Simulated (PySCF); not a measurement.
# LiAt: the SCF solver's settings

Aim: find out which solver settings change the answer for LiAt.

Computed with PySCF 2.14.0. Level: each script names its method and basis.

5 further runs of the same task are left out: 1 for a known fault of the program, 4 that didn't finish.

## (1) Starting geometry

LiAt: 2 atoms, charge 0, spin multiplicity 1.

Bond lengths: Li1–At2 2.520 Å.

## (2) The base run

Contents of input.py:

```python
from pyscf import gto, dft
from pyscf.geomopt.geometric_solver import optimize

mol = gto.M(
    atom='Li 0 0 0; At 0 0 2.52',
    basis='def2-svpd',
    ecp={'At': 'def2-svpd'},
    charge=0,
    spin=0,
    verbose=4,
)
mf = dft.RKS(mol, xc='pw91')
mf.kernel()
g = mf.nuc_grad_method()
g.grid_response = True
mol_eq = optimize(g.as_scanner(), maxsteps=30)
print('optimised geometry (angstrom)')
print(mol_eq.tostring('raw'))
print('orbital energies (hartree):', mf.mo_energy[..., max(0, mol.nelec[1]-3):mol.nelec[0]+3].round(4))
```

The run is started by

```
$ OMP_NUM_THREADS=1 python input.py
```

The log of this run is left out.

Base result: at the starting geometry E(SCF) = -270.173854 Eh, 10 cycles, optimised bond 2.488 Å in 3 steps; the optimisation lowers the energy by 0.003 eV.

## (3) Smearing width 0.05 hartree

Variant 1 changes smearing width: none → 0.05 hartree; step after the SCF: optimize → none.

Contents of input.py:

```python
from pyscf import gto, dft, scf

mol = gto.M(
    atom='Li 0 0 0; At 0 0 2.52',
    basis='def2-svpd',
    ecp={'At': 'def2-svpd'},
    charge=0,
    spin=0,
    verbose=4,
)
mf = dft.RKS(mol, xc='pw91')
mf = scf.addons.smearing_(mf, sigma=0.05, method='fermi')
mf.kernel()
mf.dip_moment()
print('orbital energies (hartree):', mf.mo_energy[..., max(0, mol.nelec[1]-3):mol.nelec[0]+3].round(4))
```

The run is started by

```
$ OMP_NUM_THREADS=1 python input.py
```

The log of the run:

```text
PySCF version 2.14.0

[INPUT] verbose = 4
[INPUT] num. atoms = 2
[INPUT] num. electrons = 28
[INPUT] charge = 0
[INPUT] spin (= nelec alpha-beta = 2S) = 0
[INPUT] symmetry False subgroup None
[INPUT] Mole.unit = angstrom
[INPUT] Symbol           X                Y                Z      unit          X                Y                Z       unit  Magmom
[INPUT]  1 Li     0.000000000000   0.000000000000   0.000000000000 AA    0.000000000000   0.000000000000   0.000000000000 Bohr   0.0
[INPUT]  2 At     0.000000000000   0.000000000000   2.520000000000 AA    0.000000000000   0.000000000000   4.762109833904 Bohr   0.0

nuclear repulsion = 15.7493217535714
number of shells = 19
number of NR pGTOs = 89
number of NR cGTOs = 47
basis = def2-svpd
ecp = {'At': 'def2-svpd'}

******** <class 'pyscf.scf.smearing.SmearingRKS'> ********
method = SmearingRKS
initial guess = minao
damping factor = 0
level_shift factor = 0
DIIS = <class 'pyscf.scf.diis.CDIIS'>
diis_start_cycle = 1
diis_space = 8
diis_damp = 0
SCF conv_tol = 1e-09
SCF conv_tol_grad = None
SCF max_cycles = 50
direct_scf = True
direct_scf_tol = 1e-13
XC library pyscf.dft.libxc version 7.0.0
    S. Lehtola, C. Steigemann, M. J.T. Oliveira, and M. A.L. Marques.,  SoftwareX 7, 1–5 (2018)
XC functionals = pw91
    J. P. Perdew. In P. Ziesche and H. Eschrig, editors, Proceedings of the 75. WE-Heraeus-Seminar and 21st Annual International Symposium on Electronic Structure of Solids, 11. Berlin, 1991. Akademie Verlag.
    J. P. Perdew, J. A. Chevary, S. H. Vosko, K. A. Jackson, M. R. Pederson, D. J. Singh, and C. Fiolhais.,  Phys. Rev. B 46, 6671 (1992)
    J. P. Perdew, J. A. Chevary, S. H. Vosko, K. A. Jackson, M. R. Pederson, D. J. Singh, and C. Fiolhais.,  Phys. Rev. B 48, 4978 (1993)
    J. P. Perdew. In P. Ziesche and H. Eschrig, editors, Proceedings of the 75. WE-Heraeus-Seminar and 21st Annual International Symposium on Electronic Structure of Solids, 11. Berlin, 1991. Akademie Verlag.
    J. P. Perdew, J. A. Chevary, S. H. Vosko, K. A. Jackson, M. R. Pederson, D. J. Singh, and C. Fiolhais.,  Phys. Rev. B 46, 6671 (1992)
    J. P. Perdew, J. A. Chevary, S. H. Vosko, K. A. Jackson, M. R. Pederson, D. J. Singh, and C. Fiolhais.,  Phys. Rev. B 48, 4978 (1993)
radial grids:
    Treutler-Ahlrichs [JCP 102, 346 (1995); DOI:10.1063/1.469408] (M4) radial grids

becke partition: Becke, JCP 88, 2547 (1988); DOI:10.1063/1.454033
pruning grids: <function nwchem_prune>
grids dens level: 3
symmetrized grids: False
atomic radii adjust function: <function treutler_atomic_radii_adjust>
small_rho_cutoff = 0
Set gradient conv threshold to 3.16228e-05
Initial guess from minao.
tot grids = 37736
init E= -237.924749306639
    sigma = 0.05  Optimized mu = -0.829862804333  entropy = 0.194380280008
    Total E(T) = -268.775508456626  Free energy = -268.785227470626  E0 = -268.780367963626
cycle= 1 E= -268.775508456626  delta_E= -30.9  |g|= 1.77  |ddm|= 13.1
    sigma = 0.05  Optimized mu = -0.0326600611151  entropy = 11.7650161644
    Total E(T) = -265.526065380964  Free energy = -266.114316189184  E0 = -265.820190785074
cycle= 2 E= -265.526065380964  delta_E= 3.25  |g|= 2.43  |ddm|= 11.7
    sigma = 0.05  Optimized mu = -0.323024648855  entropy = 1.78336744523
    Total E(T) = -269.947567181186  Free energy = -270.036735553447  E0 = -269.992151367316
cycle= 3 E= -269.947567181186  delta_E= -4.42  |g|= 0.658  |ddm|= 9.03
    sigma = 0.05  Optimized mu = -0.151354065837  entropy = 8.10428616948
    Total E(T) = -269.702612091348  Free energy = -270.107826399822  E0 = -269.905219245585
cycle= 4 E= -269.702612091348  delta_E= 0.245  |g|= 0.536  |ddm|= 2.53
    sigma = 0.05  Optimized mu = -0.183476950471  entropy = 5.56477150525
    Total E(T) = -270.009437830519  Free energy = -270.287676405782  E0 = -270.14855711815
cycle= 5 E= -270.009437830519  delta_E= -0.307  |g|= 0.0704  |ddm|=  1.2
    sigma = 0.05  Optimized mu = -0.190527462359  entropy = 5.67872825842
    Total E(T) = -270.007059879046  Free energy = -270.290996291967  E0 = -270.149028085506
cycle= 6 E= -270.007059879046  delta_E= 0.00238  |g|= 0.016  |ddm|= 0.175
    sigma = 0.05  Optimized mu = -0.187816382533  entropy = 5.7688244946
    Total E(T) = -270.002686209588  Free energy = -270.291127434318  E0 = -270.146906821953
cycle= 7 E= -270.002686209588  delta_E= 0.00437  |g|= 0.00487  |ddm|= 0.0452
    sigma = 0.05  Optimized mu = -0.188041969869  entropy = 5.73230904361
    Total E(T) = -270.004531126614  Free energy = -270.291146578795  E0 = -270.147838852704
cycle= 8 E= -270.004531126614  delta_E= -0.00184  |g|= 0.000832  |ddm|= 0.0123
    sigma = 0.05  Optimized mu = -0.187945583537  entropy = 5.73688334394
    Total E(T) = -270.004303022514  Free energy = -270.291147189711  E0 = -270.147725106112
cycle= 9 E= -270.004303022514  delta_E= 0.000228  |g|= 1.64e-05  |ddm|= 0.00175
    sigma = 0.05  Optimized mu = -0.187936179723  entropy = 5.73693999524
    Total E(T) = -270.004300190235  Free energy = -270.291147189998  E0 = -270.147723690117
cycle= 10 E= -270.004300190235  delta_E= 2.83e-06  |g|= 4.08e-06  |ddm|= 0.000112
    sigma = 0.05  Optimized mu = -0.187936185958  entropy = 5.73691619891
    Total E(T) = -270.004301380068  Free energy = -270.291147190013  E0 = -270.14772428504
cycle= 11 E= -270.004301380068  delta_E= -1.19e-06  |g|= 5.61e-07  |ddm|= 1.45e-05
    sigma = 0.05  Optimized mu = -0.187935986025  entropy = 5.73691890879
    Total E(T) = -270.004301244574  Free energy = -270.291147190014  E0 = -270.147724217294
cycle= 12 E= -270.004301244574  delta_E= 1.35e-07  |g|= 2.93e-07  |ddm|= 2.3e-06
    sigma = 0.05  Optimized mu = -0.187936013787  entropy = 5.73691691361
    Total E(T) = -270.004301344333  Free energy = -270.291147190014  E0 = -270.147724267174
cycle= 13 E= -270.004301344333  delta_E= -9.98e-08  |g|= 1.33e-08  |ddm|= 6.99e-07
    sigma = 0.05  Optimized mu = -0.187936014863  entropy = 5.73691685839
    Total E(T) = -270.004301347095  Free energy = -270.291147190014  E0 = -270.147724268554
cycle= 14 E= -270.004301347095  delta_E= -2.76e-09  |g|= 6.46e-09  |ddm|= 2.24e-08
    sigma = 0.05  Optimized mu = -0.18793601734  entropy = 5.73691675031
    Total E(T) = -270.004301352498  Free energy = -270.291147190014  E0 = -270.147724271256
cycle= 15 E= -270.004301352498  delta_E= -5.4e-09  |g|= 9.51e-09  |ddm|= 4.09e-08
    sigma = 0.05  Optimized mu = -0.187936019015  entropy = 5.73691664661
    Total E(T) = -270.004301357683  Free energy = -270.291147190014  E0 = -270.147724273848
cycle= 16 E= -270.004301357683  delta_E= -5.18e-09  |g|= 2.52e-08  |ddm|= 3.82e-08
    sigma = 0.05  Optimized mu = -0.187936016709  entropy = 5.73691680779
    Total E(T) = -270.004301349624  Free energy = -270.291147190013  E0 = -270.147724269819
cycle= 17 E= -270.004301349624  delta_E= 8.06e-09  |g|= 7.77e-10  |ddm|= 5.59e-08
    sigma = 0.05  Optimized mu = -0.187936016731  entropy = 5.73691680882
    Total E(T) = -270.004301349573  Free energy = -270.291147190014  E0 = -270.147724269794
cycle= 18 E= -270.004301349573  delta_E= 5.07e-11  |g|= 1.33e-09  |ddm|= 1.14e-09
    sigma = 0.05  Optimized mu = -0.187936016809  entropy = 5.73691679221
    Total E(T) = -270.004301350403  Free energy = -270.291147190014  E0 = -270.147724270209
Extra cycle  E= -270.004301350403  delta_E= -8.3e-10  |g|= 2.19e-09  |ddm|= 6.32e-09
converged SCF energy = -270.004301350403
Dipole moment(X, Y, Z, Debye):  0.00000, -0.00000, -1.04506
orbital energies (hartree): [-0.2962 -0.2717 -0.2717 -0.0998 -0.0479 -0.0479]
```

Run time: 3.7 s. Hardware: 1 thread of Arm Neoverse V1, shared host.

Result: E(SCF) = -270.004301 Eh (+4.6138 eV from the base), μ = 1.05 D.

The bond length is a typed value, not an optimised one. The energy is that at the smeared occupations, without the entropy term.

[end of part 1 of 4]
